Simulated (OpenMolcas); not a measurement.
**Tc³⁺ among point charges: CASSCF and CASPT2 levels and susceptibility**

Aim: the splitting of the states of Tc³⁺ in the field of 3 point charges, its lowest levels with spin-orbit coupling and its magnetic susceptibility.

The numbers are computed with OpenMolcas 26.06 (state-averaged CASSCF and CASPT2, spin-orbit coupling by RASSI with atomic mean-field integrals), except any that are marked as measured or tabulated.

## 1. What is computed

```
Species                           : Tc³⁺ (technetium, Z = 43, 40 electrons)
Basis                             : ANO-RCC-VDZP [6s5p3d1f], 43 functions
Scalar Hamiltonian                : DKH2, point nucleus
Inactive shells                   : 1s 2s 2p 3s 3p 3d 4s 4p
Active space                      : 4 electrons in 5 orbitals (4d)
Some configurations of this space : 4d4
Orbitals                          : optimised for each spin and parity, averaged over all roots
```

Outer shells as boxes (Hund's rule):

4d4
```
4d [↑ ][↑ ][↑ ][↑ ][  ]
```

The ion sits among 3 point charges of -1 e arranged as a planar triangle (D3h), 1.92 Å from the ion.

The work runs as a chain of OpenMolcas steps in one folder; each step below is one input file. Labels, J, g values, rates, χT and fits are worked out afterwards by a script from the matrices that RASSI stores.

## 2. Basis and integrals

File a.inp:

```
&GATEWAY
Coord
1

Tc 0.0 0.0 0.0
Basis=ANO-RCC-VDZP
Group=NoSym
NoMove
AngMom=0.0 0.0 0.0
AMFI
XField
3 Angstrom 0
1.920000 0.000000 0.000000 -1.000000
-0.960000 1.662769 0.000000 -1.000000
-0.960000 -1.662769 0.000000 -1.000000
&SEWARD
```

Output:

```text
Basis set label: TC.ANO-RCC...6S5P3D1F.

      Electronic valence basis set:
      ------------------
      Associated Effective Charge  43.000000 au
      Associated Actual Charge     43.000000 au
      Nuclear Model: Point charge

      Shell  nPrim  nBasis  Cartesian Spherical Contaminant
         s      21       6        X
         p      18       5        X
         d      13       3                 X
         f       6       1                 X
                  Relativistic Douglas-Kroll-Hess integrals:
                    - DKH order of Hamiltonian: 2
                    - DKH order of Properties : 0
                  Atomic mean-field integrals
```

## 3. Reference wave functions, quintets, 5 roots

File a.inp:

```
&RASSCF
FileOrb=start.orb
Symmetry=1
Spin=5
nActEl=4 0 0
Inactive=18
Ras2=5
CIRoot=5 5 1
SDav=5
CIMx=300
Iter=120 100
PrWF=0.3
OrbListing=Nothing
MaxOrb=0
>>> COPY $Project.JobIph JOB001
```

start.orb holds the contracted functions of the basis, ordered by shell, or the orbitals of the step before.

Output, shortened:

```text
[...]
      Number of active orbitals                  5
[...]
      Spin quantum number                      2.0
[...]
      Active orbitals                            5
[...]
      Number of CSFs                             5
      Number of root(s) required                 5
[...]
      Convergence after  8 iterations
[...]
      Natural orbitals and occupation numbers for root  1
      sym 1:   1.000000   0.000000   1.000000   1.000000   1.000000
      Natural orbitals and occupation numbers for root  2
      sym 1:   0.000000   1.000000   1.000000   1.000000   1.000000
      Natural orbitals and occupation numbers for root  3
      sym 1:   1.000000   1.000000   1.000000  -0.000000   1.000000
::    RASSCF root number  1 Total energy:  -4283.20663245
::    RASSCF root number  2 Total energy:  -4283.20663245
::    RASSCF root number  3 Total energy:  -4283.16884457
::    RASSCF root number  4 Total energy:  -4283.16884457
::    RASSCF root number  5 Total energy:  -4283.16303093
```

## 4. CASSCF: triplets, 45 roots

File a.inp:

```
&RASSCF
FileOrb=start.orb
Symmetry=1
Spin=3
nActEl=4 0 0
Inactive=18
Ras2=5
CIRoot=45 45 1
SDav=45
CIMx=300
Iter=120 100
PrWF=0.3
OrbListing=Nothing
MaxOrb=0
>>> COPY $Project.JobIph JOB002
```

Output, shortened:

```text
[...]
      Number of active orbitals                  5
[...]
      Spin quantum number                      1.0
[...]
      Active orbitals                            5
[...]
      Number of CSFs                            45
      Number of root(s) required                45
[...]
      Convergence after  7 iterations
[...]
      Natural orbitals and occupation numbers for root  1
      sym 1:   0.277613   0.393631   0.806110   1.456873   1.065773
      Natural orbitals and occupation numbers for root  2
      sym 1:   0.277326   0.394000   0.806028   1.065774   1.456872
      Natural orbitals and occupation numbers for root  3
      sym 1:   0.513128   0.513123   1.066508   0.953620   0.953621
::    RASSCF root number  1 Total energy:  -4283.12249840
::    RASSCF root number  2 Total energy:  -4283.12249840
::    RASSCF root number  3 Total energy:  -4283.12193250
[...]
::    RASSCF root number 27 Total energy:  -4283.07341316
::    RASSCF root number 28 Total energy:  -4283.07341316
::    RASSCF root number 29 Total energy:  -4283.07245276
::    RASSCF root number 30 Total energy:  -4283.07225285
```

## 5. CASSCF: singlets, 50 roots

File a.inp:

```
&RASSCF
FileOrb=start.orb
Symmetry=1
Spin=1
nActEl=4 0 0
Inactive=18
Ras2=5
CIRoot=50 50 1
SDav=50
CIMx=300
Iter=120 100
PrWF=0.3
OrbListing=Nothing
MaxOrb=0
>>> COPY $Project.JobIph JOB003
```

Output, shortened:

```text
[...]
      Number of active orbitals                  5
[...]
      Spin quantum number                      0.0
[...]
      Active orbitals                            5
[...]
      Number of CSFs                            50
      Number of root(s) required                50
[...]
      Convergence after  6 iterations
[...]
      Natural orbitals and occupation numbers for root  1
      sym 1:   0.271494   0.461176   0.271494   1.497918   1.497918
      Natural orbitals and occupation numbers for root  2
      sym 1:   0.178374   0.344490   0.935550   1.485286   1.056301
      Natural orbitals and occupation numbers for root  3
      sym 1:   0.345582   1.485285   0.177523   0.935309   1.056301
::    RASSCF root number  1 Total energy:  -4283.09316841
::    RASSCF root number  2 Total energy:  -4283.09045267
::    RASSCF root number  3 Total energy:  -4283.09045267
[...]
::    RASSCF root number 27 Total energy:  -4283.03390740
::    RASSCF root number 28 Total energy:  -4283.03390740
::    RASSCF root number 29 Total energy:  -4283.02101451
::    RASSCF root number 30 Total energy:  -4283.02062750
```

## 6. State interaction with spin-orbit coupling

File a.inp:

```
&RASSI
NrOfJobIphs=3 5 45 50
1 2 3 4 5
1 2 3 4 5 6 7 8 9 10 11 12 13 14 15 16 17 18 19 20 21 22 23 24 25 26 27
28 29 30 31 32 33 34 35 36 37 38 39 40 41 42 43 44 45
1 2 3 4 5 6 7 8 9 10 11 12 13 14 15 16 17 18 19 20 21 22 23 24 25 26 27
28 29 30 31 32 33 34 35 36 37 38 39 40 41 42 43 44 45 46 47 48 49 50
IphNames
JOB001
JOB002
JOB003
EJob
SpinOrbit
DIPRint=1.0
SOCoupling=1000.0
Subsets=2
Property=9
'ANGMOM' 1 'ANGMOM' 2 'ANGMOM' 3 'MLTPL  1' 1 'MLTPL  1' 2 'MLTPL  1' 3
'AMFI' 1 'AMFI' 2 'AMFI' 3
SOProperty=3
'ANGMOM' 1 'ANGMOM' 2 'ANGMOM' 3
```

Output, shortened:

```text
SPIN-FREE ENERGIES:
  (Shifted by EMIN (a.u.) =      -4283.2066324531)
 SF State       Relative EMIN(au)   Rel lowest level(eV)    D:o, cm**(-1)      L_eff
     1             0.0000000000        0.0000000000              0.0000         2.0
     2             0.0000000049        0.0000001345              0.0011         2.0
     3             0.0377878806        1.0282606157           8293.4812         2.0
     4             0.0377878812        1.0282606306           8293.4813         2.0
     5             0.0436015212        1.1864578349           9569.4278         2.0
     6             0.0841340554        2.2894042767          18465.2908         4.2
     7             0.0841340560        2.2894042946          18465.2909         4.2
     8             0.0846999556        2.3048032082          18589.4915         4.7
     9             0.0847728756        2.3067874611          18605.4956         4.7
    10             0.0858062630        2.3349073651          18832.2979         4.5
[...]
Eigenvalues of complex Hamiltonian:
   -----------------------------------
  (Shifted by EMIN (a.u.) =      -4283.2066324531)
 SO State       Relative EMIN(au)   Rel lowest level(eV)    D:o, cm**(-1)     J-value
     1            -0.0056882081        0.0000000000              0.0000         1.4
     2            -0.0056585802        0.0008062159              6.5026         1.4
     3            -0.0031935739        0.0678824555            547.5089         2.1
     4            -0.0031935739        0.0678824547            547.5089         2.1
     5            -0.0007774849        0.1336275872           1077.7792         2.3
     6            -0.0007774800        0.1336277204           1077.7803         2.3
     7             0.0015843902        0.1978974812           1596.1508         2.1
     8             0.0015850487        0.1979154005           1596.2954         2.1
     9             0.0039044152        0.2610285798           2105.3375         1.6
    10             0.0039044152        0.2610285798           2105.3375         1.6
    11             0.0331811499        1.0576891137           8530.8380         1.6
[...]
```

These steps: 18 s of run time, 1 thread, shared host.

States without spin-orbit coupling:

```csv
state,degeneracy,E (cm-1),free-ion L (%)
5E,2,0,D (100)
5E,2,8293,D (100)
5A1,1,9569,D (100)
3E,2,18465,H (59)
3A2,1,18589,H (70)
3A1,1,18605,H (70)
3A2,1,18832,H (74)
3E,2,18843,H (74)
3E,2,19289,H (64)
3E,2,21565,G (25)
3E,2,22222,F (71)
3A2,1,22606,P (89)
3A2,1,23103,F (91)
3A1,1,23145,F (91)
3E,2,23832,P (46)
3A1,1,23896,G (74)
1A1,1,24902,I (89)
3E,2,25316,H (100)
1E,2,25499,I (92)
3E,2,26576,G (62)
1E,2,26896,I (90)
3A2,1,26958,F (73)
3E,2,28010,F (46)
1A1,1,28018,I (59)
```

With spin-orbit coupling:

```
E (cm-1)  Degeneracy  Label  2S+1                g
     0.0           1     A1     5                 
     6.5           1     A2     5                 
   547.5           2      E     5                 
    1078           2      E     5   0.00 0.00 3.99
    1596           1     A1     5                 
    1596           1     A2     5                 
    2105           2      E     5  0.00 0.00 11.98
    8531           1     A1     5                 
    8563           2      E     5   0.00 0.00 5.08
    9183           1     A2     5                 
    9225           2      E     5   0.00 0.00 3.06
    9390           2      E     5   0.00 0.00 6.32
    9904           2            5   0.00 0.00 9.98
   10914           2      E     5   0.00 0.00 7.65
   11075           2      E     5   0.00 0.00 3.83
   11121           1     A1     5                 
   18525           1     A1     3                 
   18546           2      E     3   0.00 0.00 2.15
   18825           2      E     3   0.00 0.00 0.46
   19217           1     A2     3                 
   19248           1     A1     3                 
   19249           1     A2     3                 
   19486           2      E     3   0.00 0.00 2.33
   19582           2      E     3   0.00 0.00 5.15
```

The table of states holds 24 of 67 computed; the rest, higher up, is left out. Labels of spin-orbit levels are those of the rotation subgroup (D3 for D3h). Principal g values are given for doublets only; a zero marks a field direction without first-order Zeeman splitting.

Powder χT (cm³ K/mol): 0.21 at 2 K, 0.40 at 5 K, 0.49 at 10 K, 0.54 at 20 K, 0.62 at 50 K, 0.74 at 100 K, 0.86 at 150 K, 0.97 at 200 K, 1.08 at 250 K, 1.17 at 300 K.

Orbitals of the lowest block (energies include the constant potential of the surroundings):

```csv
shell,space,energy (hartree),mean occupation,⟨r²⟩ (bohr²)
1s,inactive,-777.6451,2.000,0.00155
2s,inactive,-114.0867,2.000,0.0262
2p,inactive,-101.9541,6.000,0.0207
3s,inactive,-21.3625,2.000,0.195
3p,inactive,-17.2611,6.000,0.199
3d,inactive,-10.6046,10.000,0.189
4s,inactive,-3.5895,2.000,1.27
4p,inactive,-2.3455,6.000,1.55
4d,RAS2,,4.000,2.73
```

(Part 1 of 2 ends here.)

Of two timed runs behind this, the shorter took 5.6 s of wall time and the longer 18 s, on one thread (processor not recorded).
